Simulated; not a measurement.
# HgPd: one candidate structure, part 3 of 3

Aim: relax HgPd from this start, structure listed in a database for this formula (P2_13, No. 198), and see where it ends.

DFT PBE, scalar-relativistic, plane waves, PAW. The steps go on from the part before.

### Step 4. The same system, input altered

input.yaml reads:

```yaml
crystal:
  lattice:
    - [5.3049011177, 0.0, 0.0]
    - [0.0, 5.3049011177, 0.0]
    - [0.0, 0.0, 5.3049011177]
  atoms:
    - { symbol: Hg, position: [0.8435489259, 0.6564510741, 0.3435489259] }
    - { symbol: Hg, position: [0.6564510741, 0.3435489259, 0.8435489259] }
    - { symbol: Hg, position: [0.3435489259, 0.8435489259, 0.6564510741] }
    - { symbol: Hg, position: [0.1564510741, 0.1564510741, 0.1564510741] }
    - { symbol: Pd, position: [0.1524665611, 0.3475334389, 0.6524665611] }
    - { symbol: Pd, position: [0.3475334389, 0.6524665611, 0.1524665611] }
    - { symbol: Pd, position: [0.6524665611, 0.1524665611, 0.3475334389] }
    - { symbol: Pd, position: [0.8475334389, 0.8475334389, 0.8475334389] }
basis:
  ecutwfc: 420
kpoints:
  mp_grid: { grid: [8, 8, 8] }
hamiltonian:
  xc: pbe
  pseudopotentials: { kind: nc }
scf:
  occupations: { method: gaussian, width: 0.1 }
  max_iter: 80
output:
  forces: true
  eigenvalues: true
  stress: true
magnetization:
  spin_polarized: true
  spin_orbit: true
```

Run with:

```
dft run input.yaml --threads 1 --pin off --max-ram 2560MiB --backend cpu --events-out ev --progress --plain --runs-dir out
```

The program printed:

```text
Error: 2 input errors — fix all and re-run
  1. inconsistent input (magnetization.spin_orbit, magnetization.noncollinear): true requires noncollinear: true — spin–orbit coupling acts on 2-spinor wavefunctions; set both flags
  2. inconsistent input (magnetization.spin_orbit, hamiltonian.pseudopotentials.kind): true requires a fully-relativistic hamiltonian.pseudopotentials.kind (nc_fr or paw_fr), or kind: all_electron without datasets and paw, which then solves Dirac's equation on LAPW. paw_fr resolves this project's PAW files (source: dft) by j as it reads them
```

Wall time 0.03 s (1 thread of Arm Neoverse V2, shared host); peak memory 0.029 GiB.

### Step 5. Reading the log

The run ended at the input check. The line that matters: «2 input errors — fix all and re-run 1. inconsistent input (magnetization.spin_orbit, magnetization.noncollinear): true requires noncollinear: true — spin–orbit coupling acts on 2-spinor wavefunctions; set both flags»

In the input, magnetization.spin_orbit is true. Spin-orbit coupling needs two-component spinors and fully relativistic potentials, and the input doesn't provide both.

The cure: delete magnetization.spin_orbit (the default then holds).

### Step 6. Results

What follows sums up all 3 parts. Changes of volume or cell count from the first structure of part 1.

Formation energies count from the elements, computed with the same settings in runs not shown here.

```
                          quantity                                                                      value
                              cell  a = 5.305 Å, b = 5.305 Å, c = 5.305 Å, α = 90.00°, β = 90.00°, γ = 90.00°
                       space group                                                            P2_13 (No. 198)
                            volume                                                              18.66 Å³/atom
                   gap on the mesh                                                               none (metal)
formation energy from the elements                                                             -0.110 eV/atom
```

**Reading.** The space group stayed P2_13, and from the first guess the volume went from 18.86 to 18.66 Å³/atom. With -0.11 eV/atom it lies under the elements, which doesn't yet make it stable against other compounds of them. The runs treat Hg without spin-orbit coupling.
